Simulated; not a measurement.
# TaTi3 (Fm-3m): further runs

Runs on TaTi3. Level: LDA. Tasks: single point, equation of state.

All numbers are computed with an electronic-structure code; they aren't measurements. Logs are shortened: lines on timing, memory, paths and dates and some standing lists are left out, and cuts for length are marked.

## Step 1: Starting point

Symmetry: Fm-3m, No. 225, cubic system. The conventional cell has a = 6.533 Å, b = 6.533 Å, c = 6.533 Å, α = 90.00°, β = 90.00°, γ = 90.00°. Ta (site symmetry m-3m) is surrounded by 8 Ti at 2.83 Å. Ti (site symmetry m-3m) is surrounded by 8 Ti at 2.83 Å. Around Ti (site symmetry -43m) lie 4 Ti at 2.83 Å and 4 Ta at 2.83 Å.

The cell comes from a database or a generator and needn't be the stable form of this composition.

## Step 2: Single point, LDA, 16.38 Å³/atom (volume scaled by 0.94)

File input.yaml:

```yaml
crystal:
  lattice:
    - [0.0, 3.1998454525, 3.1998454525]
    - [3.1998454525, 0.0, 3.1998454525]
    - [3.1998454525, 3.1998454525, 0.0]
  atoms:
    - { symbol: Ta, position: [0.0, 0.0, 0.0] }
    - { symbol: Ti, position: [0.5, 0.5, 0.5] }
    - { symbol: Ti, position: [0.75, 0.75, 0.75] }
    - { symbol: Ti, position: [0.25, 0.25, 0.25] }
hamiltonian:
  xc: lda
  pseudopotentials: { kind: paw }
kpoints:
  mp_grid: { grid: [7, 7, 7] }
scf:
  occupations: { method: fermi_dirac, width: 0.05 }
output:
  forces: true
  stress: true
  eigenvalues: true
```

Potentials or basis: built-in PAW.

The run is started by

```bash
$ dft run input.yaml --threads 2 --pin off --max-ram 5632MiB --backend cpu --events-out ev --progress --plain --runs-dir out
```

Output:

```text
Warning: RAYON_NUM_THREADS=2 ignored (pool sized by the plan → 2); use --threads N
Engine: dft, x86_64-unknown-linux-gnu
Pseudopotentials: kind: paw
Pseudopotential: Ta, paw, valence charge 13, recommended cutoff 420 eV (normal), Ta.paw
Pseudopotential: Ti, paw, valence charge 12, recommended cutoff 420 eV (normal), Ti.paw
Functional definition: SPW92
  exchange = slater_x
  correlation = pw_c
Crystal: 4 atoms, lattice volume = 65.527 Å³
Basis set: ecut = 420 eV, 1243 PW (Γ)
Bands: 30, of which v1, the nominal top of the filled ones, is band 25 counted from 1 (24 counted from 0)
Symmetry: 48 space group operations
Space group: Fm-3m (ITA 225), of the structure as read, at distance tolerance 4.0e-5 Å
k-points: 20 of 343
Non-local potential: Ta, projectors of the file, l = 0: 3, l = 1: 2, l = 2: 2, l = 3: 1
Non-local potential: Ti, projectors of the file, l = 0: 3, l = 1: 2, l = 2: 3, l = 3: 1
PAW form: soft (Blöchl's): semilocal exchange-correlation on the pseudo side does not see the compensation charge
PAW frozen core: Ta, regenerated for the run's functional, and the local potential with it (the file was generated under x = pbe(κ = 0.804, μ = 0.2195149727645171), c = pbe(β = 0.06672455060314922))
PAW frozen core: Ti, regenerated for the run's functional, and the local potential with it (the file was generated under x = pbe(κ = 0.804, μ = 0.2195149727645171), c = pbe(β = 0.06672455060314922))
PAW one-centre angular grid: Ta, 590 points (default); XC on 64 Gauss nodes
PAW one-centre angular grid: Ti, 590 points (default); XC on 64 Gauss nodes
Initial density: superposition of atomic densities (neutral atoms: chi_scale 0, normalization atom), corrected by the library's trained network
Initial wavefunctions: pseudopotential atomic-orbital guess
Functional: x = slater, c = lda
SCF iter   1: F=—  HF=-17033.239949 eV  |F-HF|=—  |Δ(HF+E_count)|=         —  Δρ=1.01e-2  dr2=1.22e-1  ethr=1.77e-3  ⟨swp⟩=4.2  Hψ=2351  notcnv=0
preconditioner: auto → Kerker (q_TF=auto, 2.599 Å⁻¹)  [metal: Δε(μ)=0.026 eV  Ē_g=2.902 eV  σ=0.050 eV  W_gap=0.13  n_scr=14 (ndim 8)  ℏωp=18.9 eV  f_vac=0.000  D(μ)=9.61/eV (n_scr^D=168)]
SCF iter   2: F=—  HF=-17033.231950 eV  |F-HF|=—  |Δ(HF+E_count)|=   8.00e-3  Δρ=4.82e-3  dr2=2.41e-2  ethr=2.49e-4  ⟨swp⟩=1.8  Hψ=791  notcnv=0
SCF iter   3: F=—  HF=-17033.230092 eV  |F-HF|=—  |Δ(HF+E_count)|=   1.86e-3  Δρ=8.83e-4  dr2=3.44e-4  ethr=4.91e-5  ⟨swp⟩=1.9  Hψ=650  notcnv=0
SCF iter   4: F=—  HF=-17033.230072 eV  |F-HF|=—  |Δ(HF+E_count)|=   1.97e-5  Δρ=2.26e-4  dr2=4.61e-5  ethr=7.03e-7  ⟨swp⟩=2.0  Hψ=748  notcnv=0
SCF iter   5: F=—  HF=-17033.230069 eV  |F-HF|=—  |Δ(HF+E_count)|=   3.97e-6  Δρ=3.64e-5  dr2=4.08e-7  ethr=9.42e-8  ⟨swp⟩=2.0  Hψ=759  notcnv=0
SCF iter   6: F=-17033.230069 eV  HF=-17033.230069 eV  |F-HF|=9.96e-9  |Δ(HF+E_count)|=   1.26e-7  Δρ=8.33e-6  dr2=2.90e-8  ethr=2.04e-10  ⟨swp⟩=6.0  Hψ=2298  notcnv=0
SCF 1 converged in 6 iterations: F = -17033.230069 eV  dr2 = 2.90e-8
SCF converged after 6 iterations
Free energy (F): -17033.230069 eV
Harris-Foulkes:  -17033.230069 eV  (|F-HF|=9.96e-9)
Internal energy: -17033.152613 eV  (E = F + TS)
E sigma→0 (E₀):  -17033.191341 eV
Entropy (-TS):   -0.077456 eV (-19.364 meV/atom)
Fermi energy:    15.403812 eV
--- Per-component energies (eV) ---
  E_band       = -521.909560
  E_kinetic    = 1190.705350
  E_local      = -2854.427429  (includes V_loc(G=0)·N_el)
  E_nonlocal   = 58.500115
  E_hartree    = 1144.846162
  E_xc         = -508.572550
  E_vxc        = -571.319479  (∫ρ·V_xc dr)
  E_paw        = -11147.201914  (= ΣΔE_a)
  E_vpaw       = -635.060259  (= ΣTr[D̂ρ^β])
  E_aug_tail   = 0.000477  (compensation charges beyond the density's cutoff)
  E_ewald      = -4918.239576
  E_core_change = 1.236754  (= ΣΔE_core)
  E_smearing   = -0.077456  (= −TS)
  E_closure    = -0.000000  (closes the sum)
  Σ components = -17033.230069   (vs F -17033.230069, Δ=0.00e0)
--- Forces (eV/Å), atoms counted from 1 ---
  atom   1  Ta    -0.00000000     0.00000000    -0.00000000
  atom   2  Ti     0.00000000    -0.00000000    -0.00000000
  atom   3  Ti    -0.00000000    -0.00000000     0.00000000
  atom   4  Ti     0.00000000     0.00000000    -0.00000000
  max |Σ_I F_I| component: 1.16e-18 eV/Å
--- Stress (GPa, compression-positive) ---
       -2.272792       0.000000      -0.000000
        0.000000      -2.272792      -0.000000
       -0.000000       0.000000      -2.272792
  P = ⅓ Tr σ = -2.2728 GPa (-22.728 kbar)
--- Band table (eV; the first three rows and the last of 20) ---
  k-point 0: bands = ["-51.4958", "-40.3967", "-40.0963", "-40.0950", "-18.1231", "-18.1231", "-18.1231", "-17.0581", "-17.0581", "-17.0581", "-16.8058", "-16.8058", "-16.8058", "-16.5092", "-16.5092", "-16.5092", "8.8269", "12.5837", "12.5837", "14.2807", "14.2807", "14.2807", "14.9117", "14.9117", "14.9117", "16.3519", "16.3519", "16.3519", "18.3599", "18.3599"]
  k-point 1: bands = ["-51.4957", "-40.3914", "-40.0990", "-40.0982", "-18.1284", "-18.1284", "-18.1268", "-17.0724", "-17.0724", "-17.0716", "-16.7790", "-16.7790", "-16.7325", "-16.5672", "-16.5159", "-16.5159", "9.1236", "12.7579", "12.7579", "14.0178", "14.2832", "14.2832", "14.7624", "14.9481", "14.9481", "16.2321", "16.2321", "16.6280", "18.2994", "18.2994"]
  k-point 2: bands = ["-51.4955", "-40.3786", "-40.1083", "-40.1028", "-18.1400", "-18.1400", "-18.1304", "-17.0990", "-17.0990", "-17.0559", "-16.7195", "-16.7195", "-16.6931", "-16.6227", "-16.5364", "-16.5364", "9.9485", "13.2315", "13.2315", "13.7477", "14.0671", "14.3714", "14.3714", "14.9320", "14.9320", "15.8519", "15.8519", "17.1911", "17.4411", "18.2444"]
  k-point 19: bands = ["-51.4951", "-40.3555", "-40.1194", "-40.1165", "-18.1853", "-18.1584", "-18.1358", "-17.1798", "-17.0522", "-17.0167", "-16.7054", "-16.6697", "-16.6481", "-16.6015", "-16.5862", "-16.5485", "12.0649", "12.5264", "12.8320", "12.8849", "14.7822", "14.9043", "15.1792", "15.3764", "15.3834", "15.6013", "15.6531", "15.7047", "17.5966", "17.6718"]
```

It took 1.1 s on 2 threads of AMD EPYC 7R13 (Zen 3), shared host; peak memory 0.41 GiB.

Results:

```yaml
Free_energy: -17033.2301 eV
Pressure: -2.3 GPa
Band_gap_on_the_k_mesh: none (metal or under the smearing width)
```

Caveat: the PAW data sets come from PBE, with cores solved anew for the run's functional, which leaves a small shift of forces and pressure.

## Step 3: Single point, LDA, 16.73 Å³/atom (volume scaled by 0.96)

input.yaml: that of step 2 with these lines changed.

```diff
@@ -2,5 +2,5 @@
   lattice:
-    - [0.0, 3.1998454525, 3.1998454525]
-    - [3.1998454525, 0.0, 3.1998454525]
-    - [3.1998454525, 3.1998454525, 0.0]
+    - [0.0, 3.2223803179, 3.2223803179]
+    - [3.2223803179, 0.0, 3.2223803179]
+    - [3.2223803179, 3.2223803179, 0.0]
   atoms:
```

Potentials or basis: built-in PAW.

The run is started by

```bash
$ dft run input.yaml --threads 2 --pin off --max-ram 5632MiB --backend cpu --events-out ev --progress --plain --runs-dir out
```

Wall time 1.2 s (2 threads of AMD EPYC 7R13 (Zen 3), shared host); peak memory 0.4 GiB.

It converged, with:

```yaml
Free_energy: -17033.1984 eV
Pressure: -5.0 GPa
Band_gap_on_the_k_mesh: none (metal or under the smearing width)
```

Caveat: the PAW data sets come from PBE, with cores solved anew for the run's functional, which leaves a small shift of forces and pressure.

## Step 4: Single point, LDA, 17.08 Å³/atom (volume scaled by 0.98)

input.yaml: that of step 3 with these lines changed.

```diff
@@ -2,5 +2,5 @@
   lattice:
-    - [0.0, 3.2223803179, 3.2223803179]
-    - [3.2223803179, 0.0, 3.2223803179]
-    - [3.2223803179, 3.2223803179, 0.0]
+    - [0.0, 3.2446043327, 3.2446043327]
+    - [3.2446043327, 0.0, 3.2446043327]
+    - [3.2446043327, 3.2446043327, 0.0]
   atoms:
```

The run is started by

```bash
$ dft run input.yaml --threads 2 --pin off --max-ram 5632MiB --backend cpu --events-out ev --progress --plain --runs-dir out
```

It took 1.1 s on 2 threads of AMD EPYC 7R13 (Zen 3), shared host; peak memory 0.41 GiB.

The run converged. Its results:

```
Free energy            : -17033.1443 eV
Pressure               : -7.4 GPa
Band gap on the k mesh : none (metal or under the smearing width)
```

Caveat: the PAW data sets come from PBE, with cores solved anew for the run's functional, which leaves a small shift of forces and pressure.

## Step 5: Single point, LDA, 17.43 Å³/atom

input.yaml: that of step 4 with these lines changed.

```diff
@@ -2,5 +2,5 @@
   lattice:
-    - [0.0, 3.2446043327, 3.2446043327]
-    - [3.2446043327, 0.0, 3.2446043327]
-    - [3.2446043327, 3.2446043327, 0.0]
+    - [0.0, 3.266528, 3.266528]
+    - [3.266528, 0.0, 3.266528]
+    - [3.266528, 3.266528, 0.0]
   atoms:
```

The run is started by

```bash
$ dft run input.yaml --threads 2 --pin off --max-ram 5632MiB --backend cpu --events-out ev --progress --plain --runs-dir out
```

Wall time 1.2 s (2 threads of AMD EPYC 7R13 (Zen 3), shared host); peak memory 0.41 GiB.

Results (log left out):

```
Free energy            : -17033.0698 eV
Pressure               : -9.7 GPa
Band gap on the k mesh : none (metal or under the smearing width)
```

Caveat: the PAW data sets come from PBE, with cores solved anew for the run's functional, which leaves a small shift of forces and pressure.

## Step 6: Single point, LDA, 17.78 Å³/atom (volume scaled by 1.02)

input.yaml: that of step 5 with these lines changed.

```diff
@@ -2,5 +2,5 @@
   lattice:
-    - [0.0, 3.266528, 3.266528]
-    - [3.266528, 0.0, 3.266528]
-    - [3.266528, 3.266528, 0.0]
+    - [0.0, 3.2881612662, 3.2881612662]
+    - [3.2881612662, 0.0, 3.2881612662]
+    - [3.2881612662, 3.2881612662, 0.0]
   atoms:
```

Potentials or basis: built-in PAW.

The run is started by

```bash
$ dft run input.yaml --threads 2 --pin off --max-ram 5632MiB --backend cpu --events-out ev --progress --plain --runs-dir out
```

Wall time 1.4 s (2 threads of AMD EPYC 7R13 (Zen 3), shared host); peak memory 0.38 GiB.

The run converged. Its results:

```
Free energy            : -17032.9767 eV
Pressure               : -11.7 GPa
Band gap on the k mesh : none (metal or under the smearing width)
```

Caveat: the PAW data sets come from PBE, with cores solved anew for the run's functional, which leaves a small shift of forces and pressure.

## Step 7: Single point, LDA, 18.12 Å³/atom (volume scaled by 1.04)

input.yaml: that of step 6 with these lines changed.

```diff
@@ -2,5 +2,5 @@
   lattice:
-    - [0.0, 3.2881612662, 3.2881612662]
-    - [3.2881612662, 0.0, 3.2881612662]
-    - [3.2881612662, 3.2881612662, 0.0]
+    - [0.0, 3.309513561, 3.309513561]
+    - [3.309513561, 0.0, 3.309513561]
+    - [3.309513561, 3.309513561, 0.0]
   atoms:
@@ -21 +21,5 @@
   eigenvalues: true
+  write_density: true
+  write_potential: true
+  elf: true
+  volumetric_format: npy
```

The run is started by

```bash
$ dft run input.yaml --threads 2 --pin off --max-ram 5632MiB --backend cpu --events-out ev --progress --plain --runs-dir out
```

Run time: 1.8 s. Hardware: 2 threads of AMD EPYC 7R13 (Zen 3), shared host; peak memory 0.4 GiB.

It converged, with:

```yaml
Free_energy: -17032.8666 eV
Pressure: -13.6 GPa
Band_gap_on_the_k_mesh: none (metal or under the smearing width)
```

Caveat: the PAW data sets come from PBE, with cores solved anew for the run's functional, which leaves a small shift of forces and pressure.

## Step 8: Single point, LDA, 18.47 Å³/atom (volume scaled by 1.06)

input.yaml: that of step 7 with these lines changed.

```diff
@@ -2,5 +2,5 @@
   lattice:
-    - [0.0, 3.309513561, 3.309513561]
-    - [3.309513561, 0.0, 3.309513561]
-    - [3.309513561, 3.309513561, 0.0]
+    - [0.0, 3.3305938336, 3.3305938336]
+    - [3.3305938336, 0.0, 3.3305938336]
+    - [3.3305938336, 3.3305938336, 0.0]
   atoms:
@@ -21,5 +21 @@
   eigenvalues: true
-  write_density: true
-  write_potential: true
-  elf: true
-  volumetric_format: npy
```

The run is started by

```bash
$ dft run input.yaml --threads 2 --pin off --max-ram 5632MiB --backend cpu --events-out ev --progress --plain --runs-dir out
```

It took 1.3 s on 2 threads of AMD EPYC 7R13 (Zen 3), shared host; peak memory 0.41 GiB.

The run converged. Its results:

| Quantity | Value |
| --- | --- |
| Free energy | -17032.7409 eV |
| Pressure | -15.3 GPa |
| Band gap on the k mesh | none (metal or under the smearing width) |

Caveat: the PAW data sets come from PBE, with cores solved anew for the run's functional, which leaves a small shift of forces and pressure.

## Step 9: Equation of state, LDA

Potentials or basis: built-in PAW.

This step only gathers the single runs of the series.

Results:

* Equilibrium volume: 16.11 Å³/atom (rough: see the caveat)
* Bulk modulus: 140 GPa (rough)

Energy against volume, from the lowest point:
| volume (Å³/atom) | energy (meV/atom) |
| --- | --- |
| 16.382 | 0.00 |
| 16.730 | 7.92 |
| 17.079 | 21.44 |
| 17.427 | 40.06 |
| 17.776 | 63.34 |
| 18.124 | 90.88 |
| 18.473 | 122.29 |

Caveat: the minimum lies near or beyond the end of the volumes run. The run has no spin-orbit coupling, so splittings on Ta are missing.
